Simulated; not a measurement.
# C₂₃H₂₆F₆INO₄S₂: one molecule under many settings

Aim: run C₂₃H₂₆F₆INO₄S₂ under a spread of inputs, and see what each costs and gives.

The runs use an electronic-structure code, Gaussian basis; the settings change from run to run.

3 further runs of the same task are left out: 1 that didn't finish, 2 set aside as unsound or not needed.

## Step 1: The relaxed structure

An earlier PBE-D4/def2-SVP relaxation fixed the geometry. I takes a core potential in def2 sets; no spin-orbit term is included.

63 atoms, charge 0, spin multiplicity 1.

Atoms are counted from 1 here; the program's logs count them from 0.

Bond lengths: C1–C2 1.539 Å, C1–H22 1.110 Å, C1–H23 1.108 Å, C1–H24 1.108 Å, C2–C3 1.547 Å, C2–C4 1.546 Å, C2–C5 1.534 Å, C3–H25 1.110 Å, C3–H26 1.109 Å, C3–H27 1.109 Å, C4–H28 1.106 Å, C4–H29 1.107 Å, C4–H30 1.109 Å, C5–C6 1.409 Å, C5–C21 1.413 Å, C6–C7 1.401 Å, C6–H31 1.097 Å, C7–C8 1.395 Å and more. Angles: C2–C1–H22 112.3°, C2–C1–H23 109.4°, C2–C1–H24 110.8°, H22–C1–H23 107.1°, H22–C1–H24 109.0°, H23–C1–H24 107.9°, C1–C2–C3 109.2°, C1–C2–C4 108.2°, C1–C2–C5 111.7°, C3–C2–C4 109.9°, C3–C2–C5 108.2°, C4–C2–C5 109.6°, C2–C3–H25 110.0°, C2–C3–H26 111.4°, C2–C3–H27 111.7°, H25–C3–H26 108.0°, H25–C3–H27 107.6°, H26–C3–H27 107.9° and more.

## Step 2: BHLYP/def2-SVP

Set apart from the defaults: density fitting with def2-universal-jkfit.

Contents of in.yaml:

```yaml
crystal:
  periodic: [false, false, false]
  atoms:
    - {symbol: C, position_ang: [-5.561230, 0.796047, -0.863864]}
    - {symbol: C, position_ang: [-5.066536, 0.464805, 0.555368]}
    - {symbol: C, position_ang: [-6.149774, 0.875491, 1.580581]}
    - {symbol: C, position_ang: [-4.815756, -1.058609, 0.634709]}
    - {symbol: C, position_ang: [-3.774374, 1.217431, 0.896292]}
    - {symbol: C, position_ang: [-3.228092, 2.192380, 0.037903]}
    - {symbol: C, position_ang: [-2.023361, 2.844567, 0.329709]}
    - {symbol: C, position_ang: [-1.383160, 2.506483, 1.522702]}
    - {symbol: I, position_ang: [0.543152, 3.343292, 1.872540]}
    - {symbol: C, position_ang: [1.940376, 1.978576, 0.996971]}
    - {symbol: C, position_ang: [2.235980, 2.090494, -0.365027]}
    - {symbol: C, position_ang: [3.215716, 1.233817, -0.877842]}
    - {symbol: C, position_ang: [3.872654, 0.275539, -0.072389]}
    - {symbol: C, position_ang: [4.966844, -0.620143, -0.675498]}
    - {symbol: C, position_ang: [4.460689, -1.309110, -1.963149]}
    - {symbol: C, position_ang: [5.419354, -1.716324, 0.306106]}
    - {symbol: C, position_ang: [6.179477, 0.279624, -1.014936]}
    - {symbol: C, position_ang: [3.502686, 0.193508, 1.284211]}
    - {symbol: C, position_ang: [2.530812, 1.037245, 1.839370]}
    - {symbol: C, position_ang: [-1.879049, 1.560915, 2.426368]}
    - {symbol: C, position_ang: [-3.084725, 0.932836, 2.096803]}
    - {symbol: H, position_ang: [-5.824884, 1.867745, -0.978589]}
    - {symbol: H, position_ang: [-6.476110, 0.209558, -1.081719]}
    - {symbol: H, position_ang: [-4.796848, 0.528991, -1.620185]}
    - {symbol: H, position_ang: [-7.097240, 0.339210, 1.366476]}
    - {symbol: H, position_ang: [-6.354563, 1.964953, 1.537692]}
    - {symbol: H, position_ang: [-5.848946, 0.625354, 2.617975]}
    - {symbol: H, position_ang: [-4.005152, -1.359786, -0.054531]}
    - {symbol: H, position_ang: [-4.517576, -1.384701, 1.650020]}
    - {symbol: H, position_ang: [-5.747226, -1.598270, 0.366342]}
    - {symbol: H, position_ang: [-3.715902, 2.425792, -0.916349]}
    - {symbol: H, position_ang: [-1.588643, 3.550375, -0.389692]}
    - {symbol: H, position_ang: [1.704336, 2.787942, -1.024920]}
    - {symbol: H, position_ang: [3.448965, 1.306483, -1.949867]}
    - {symbol: H, position_ang: [3.588994, -1.957307, -1.757197]}
    - {symbol: H, position_ang: [5.269860, -1.934800, -2.392107]}
    - {symbol: H, position_ang: [4.159354, -0.580098, -2.740558]}
    - {symbol: H, position_ang: [6.185709, -2.354693, -0.177179]}
    - {symbol: H, position_ang: [5.875992, -1.295142, 1.224688]}
    - {symbol: H, position_ang: [4.574337, -2.369941, 0.601168]}
    - {symbol: H, position_ang: [6.572151, 0.781860, -0.107326]}
    - {symbol: H, position_ang: [5.911508, 1.065937, -1.749181]}
    - {symbol: H, position_ang: [6.997331, -0.329083, -1.453034]}
    - {symbol: H, position_ang: [3.955232, -0.559872, 1.941126]}
    - {symbol: H, position_ang: [2.238353, 0.927659, 2.890927]}
    - {symbol: H, position_ang: [-1.325636, 1.266853, 3.327775]}
    - {symbol: H, position_ang: [-3.467318, 0.161331, 2.779788]}
    - {symbol: O, position_ang: [0.297692, -0.906216, 2.307751]}
    - {symbol: S, position_ang: [-0.450002, -1.187371, 1.058175]}
    - {symbol: O, position_ang: [-1.789717, -1.810341, 1.142460]}
    - {symbol: N, position_ang: [-0.296178, 0.131282, 0.110366]}
    - {symbol: S, position_ang: [-0.901079, 0.142673, -1.403479]}
    - {symbol: O, position_ang: [-0.475950, 1.419740, -2.024447]}
    - {symbol: O, position_ang: [-2.295996, -0.324557, -1.585284]}
    - {symbol: C, position_ang: [0.149493, -1.209971, -2.220198]}
    - {symbol: F, position_ang: [-0.325816, -1.460814, -3.458203]}
    - {symbol: F, position_ang: [1.420189, -0.745980, -2.328020]}
    - {symbol: C, position_ang: [0.162902, -2.546427, -1.417201]}
    - {symbol: F, position_ang: [-1.068182, -3.098050, -1.485039]}
    - {symbol: F, position_ang: [1.049617, -3.386077, -2.035911]}
    - {symbol: C, position_ang: [0.580077, -2.453714, 0.083112]}
    - {symbol: F, position_ang: [0.434945, -3.672043, 0.643596]}
    - {symbol: F, position_ang: [1.890262, -2.097337, 0.153829]}
basis:
  gaussian: {orbitals: def2-SVP, fitting: {mean_field: def2-universal-jkfit}}
hamiltonian: {xc: {name: BHLYP}}
scf: {omitted_lower_state_checks: [starts]}
output: {forces: true}
```

Command:

```
> dft run in.yaml --threads 2 --pin off --events-out ev --progress --plain --max-ram 32768MiB --backend cuda --devices 0, --max-vram 18GiB
```

The program printed:

```text
Functional definition: BHLYP
  name "BHLYP"
  cite "Becke, J. Chem. Phys. 98, 1372 (1993) doi:10.1063/1.464304"
  cite "Becke, Phys. Rev. A 38, 3098 (1988) doi:10.1103/PhysRevA.38.3098"
  cite "Lee, Yang & Parr, Phys. Rev. B 37, 785 (1988) doi:10.1103/PhysRevB.37.785"
  parameter a = 0.5
  exchange = (1 - a)*b88_x + a*exact_x
  correlation = lyp_c
these checks for a lower state are left out or cut short: starts
3514 factors; integrals over basis functions are off by at most 2.3e-1 eV
mean field evaluation 1: about -79906.2417 eV, gradient 1.4e2 eV
mean field evaluation 2: about -79879.1458 eV, gradient 1.9e2 eV
mean field evaluation 4: about -79944.7369 eV, gradient 1.2e1 eV
mean field evaluation 8: about -79945.0323 eV, gradient 4.2e-1 eV
mean field evaluation 16: about -79945.0328 eV, gradient 3.8e-4 eV
mean field -79945.03280299 eV, -2937.9257668203 hartree, gradient 4.8e-5 eV, S^2 0.000000; 0 other end points of the search recorded, 0 dependent functions left out
the calculation of the forces begins
reference -79945.03316451 eV, -2937.9257801060 hartree; 157, 157 occupied and 511, 511 virtual orbitals, 3514 factors
Total energy: -79945.03316451 eV, -2937.9257801060 hartree
Atom 0 at    -5.561230     0.796047    -0.863864 Å, force    -0.106073     0.008317    -0.221721 eV/Å
Atom 1 at    -5.066536     0.464805     0.555368 Å, force    -0.072211    -0.014803     0.076970 eV/Å
Atom 2 at    -6.149774     0.875491     1.580581 Å, force    -0.201718     0.011120     0.114518 eV/Å
Atom 3 at    -4.815756    -1.058609     0.634709 Å, force     0.019400    -0.228683     0.003446 eV/Å
Atom 4 at    -3.774374     1.217431     0.896292 Å, force     0.442435     0.287991     0.076345 eV/Å
Atom 5 at    -3.228092     2.192380     0.037903 Å, force     0.079264     0.019359     0.103350 eV/Å
Atom 6 at    -2.023361     2.844567     0.329709 Å, force    -0.125453    -0.205627     0.242172 eV/Å
Atom 7 at    -1.383160     2.506483     1.522702 Å, force    -0.311398    -0.125543    -0.106945 eV/Å
Atom 8 at     0.543152     3.343292     1.872540 Å, force    -0.065979    -0.301766    -0.170372 eV/Å
Atom 9 at     1.940376     1.978576     0.996971 Å, force     0.300871    -0.189430    -0.057105 eV/Å
Atom 10 at     2.235980     2.090494    -0.365027 Å, force     0.208639    -0.193375     0.164902 eV/Å
Atom 11 at     3.215716     1.233817    -0.877842 Å, force    -0.092935     0.059162     0.110904 eV/Å
Atom 12 at     3.872654     0.275539    -0.072389 Å, force    -0.369940     0.283271     0.248049 eV/Å
Atom 13 at     4.966844    -0.620143    -0.675498 Å, force     0.078632     0.043676    -0.048821 eV/Å
Atom 14 at     4.460689    -1.309110    -1.963149 Å, force    -0.044394    -0.092830    -0.203692 eV/Å
Atom 15 at     5.419354    -1.716324     0.306106 Å, force     0.102710    -0.191981     0.136119 eV/Å
Atom 16 at     6.179477     0.279624    -1.014936 Å, force     0.206605     0.084207    -0.075999 eV/Å
Atom 17 at     3.502686     0.193508     1.284211 Å, force    -0.057741     0.103346    -0.042684 eV/Å
Atom 18 at     2.530812     1.037245     1.839370 Å, force     0.101342     0.073172    -0.312467 eV/Å
Atom 19 at    -1.879049     1.560915     2.426368 Å, force    -0.202271     0.069224    -0.260462 eV/Å
Atom 20 at    -3.084725     0.932836     2.096803 Å, force     0.116647     0.116282    -0.008330 eV/Å
Atom 21 at    -5.824884     1.867745    -0.978589 Å, force     0.127692    -0.509416     0.063779 eV/Å
Atom 22 at    -6.476110     0.209558    -1.081719 Å, force     0.432241     0.272240     0.114787 eV/Å
Atom 23 at    -4.796848     0.528991    -1.620185 Å, force    -0.378256     0.134155     0.365532 eV/Å
Atom 24 at    -7.097240     0.339210     1.366476 Å, force     0.444052     0.258336     0.103227 eV/Å
Atom 25 at    -6.354563     1.964953     1.537692 Å, force     0.100352    -0.508680     0.015849 eV/Å
Atom 26 at    -5.848946     0.625354     2.617975 Å, force    -0.141109     0.117667    -0.498688 eV/Å
Atom 27 at    -4.005152    -1.359786    -0.054531 Å, force    -0.429528     0.149578     0.333216 eV/Å
Atom 28 at    -4.517576    -1.384701     1.650020 Å, force    -0.164321     0.167517    -0.494772 eV/Å
Atom 29 at    -5.747226    -1.598270     0.366342 Å, force     0.437397     0.250389     0.118127 eV/Å
Atom 30 at    -3.715902     2.425792    -0.916349 Å, force     0.276155    -0.127425     0.534623 eV/Å
Atom 31 at    -1.588643     3.550375    -0.389692 Å, force    -0.233579    -0.373636     0.394095 eV/Å
Atom 32 at     1.704336     2.787942    -1.024920 Å, force     0.290207    -0.368168     0.358025 eV/Å
Atom 33 at     3.448965     1.306483    -1.949867 Å, force    -0.125791    -0.033720     0.596214 eV/Å
Atom 34 at     3.588994    -1.957307    -1.757197 Å, force     0.433035     0.306045    -0.090602 eV/Å
Atom 35 at     5.269860    -1.934800    -2.392107 Å, force    -0.385245     0.290518     0.211783 eV/Å
Atom 36 at     4.159354    -0.580098    -2.740558 Å, force     0.154816    -0.353546     0.383235 eV/Å
Atom 37 at     6.185709    -2.354693    -0.177179 Å, force    -0.365039     0.311242     0.217402 eV/Å
Atom 38 at     5.875992    -1.295142     1.224688 Å, force    -0.221169    -0.195849    -0.449537 eV/Å
Atom 39 at     4.574337    -2.369941     0.601168 Å, force     0.406755     0.315556    -0.141252 eV/Å
Atom 40 at     6.572151     0.781860    -0.107326 Å, force    -0.191252    -0.243507    -0.428357 eV/Å
Atom 41 at     5.911508     1.065937    -1.749181 Å, force     0.126168    -0.384711     0.352601 eV/Å
Atom 42 at     6.997331    -0.329083    -1.453034 Å, force    -0.382386     0.291654     0.209502 eV/Å
Atom 43 at     3.955232    -0.559872     1.941126 Å, force    -0.251693     0.422179    -0.363658 eV/Å
Atom 44 at     2.238353     0.927659     2.890927 Å, force     0.158065     0.064163    -0.569520 eV/Å
Atom 45 at    -1.325636     1.266853     3.327775 Å, force    -0.298259     0.170213    -0.475619 eV/Å
Atom 46 at    -3.467318     0.161331     2.779788 Å, force     0.211023     0.432870    -0.379165 eV/Å
Atom 47 at     0.297692    -0.906216     2.307751 Å, force    -1.190393    -0.505669    -1.895406 eV/Å
Atom 48 at    -0.450002    -1.187371     1.058175 Å, force    -0.281682    -0.160892     0.873369 eV/Å
Atom 49 at    -1.789717    -1.810341     1.142460 Å, force     2.176290     0.976016    -0.141253 eV/Å
Atom 50 at    -0.296178     0.131282     0.110366 Å, force    -0.692541    -1.215672    -0.512080 eV/Å
Atom 51 at    -0.901079     0.142673    -1.403479 Å, force    -0.494856     0.571206    -0.512140 eV/Å
Atom 52 at    -0.475950     1.419740    -2.024447 Å, force    -0.673846    -1.953605     0.875893 eV/Å
Atom 53 at    -2.295996    -0.324557    -1.585284 Å, force     2.234517     0.710342     0.264958 eV/Å
Atom 54 at     0.149493    -1.209971    -2.220198 Å, force     0.207303     0.287865    -0.593211 eV/Å
Atom 55 at    -0.325816    -1.460814    -3.458203 Å, force     0.517151     0.234834     1.263180 eV/Å
Atom 56 at     1.420189    -0.745980    -2.328020 Å, force    -1.318097    -0.533308     0.085973 eV/Å
Atom 57 at     0.162902    -2.546427    -1.417201 Å, force    -0.040910    -0.826042    -0.428382 eV/Å
Atom 58 at    -1.068182    -3.098050    -1.485039 Å, force     1.282052     0.542183     0.051975 eV/Å
Atom 59 at     1.049617    -3.386077    -2.035911 Å, force    -0.958895     0.876134     0.653779 eV/Å
Atom 60 at     0.580077    -2.453714     0.083112 Å, force     0.392987    -0.273763     0.466078 eV/Å
Atom 61 at     0.434945    -3.672043     0.643596 Å, force     0.182010     1.220952    -0.594137 eV/Å
Atom 62 at     1.890262    -2.097337     0.153829 Å, force    -1.377852    -0.421333    -0.107597 eV/Å
Dipole moment:     0.818150     1.577256     0.792209 e Å
Checks for a lower state left out: starts
```

It took 16 s on 1 × H100 (card shared with other runs) with 2 threads of AMD EPYC 7R13, shared host; peak host memory 2 GiB.

Largest force 2.389 eV/Å, dipole 9.34 D.

(Continued in part 2 of 2.)
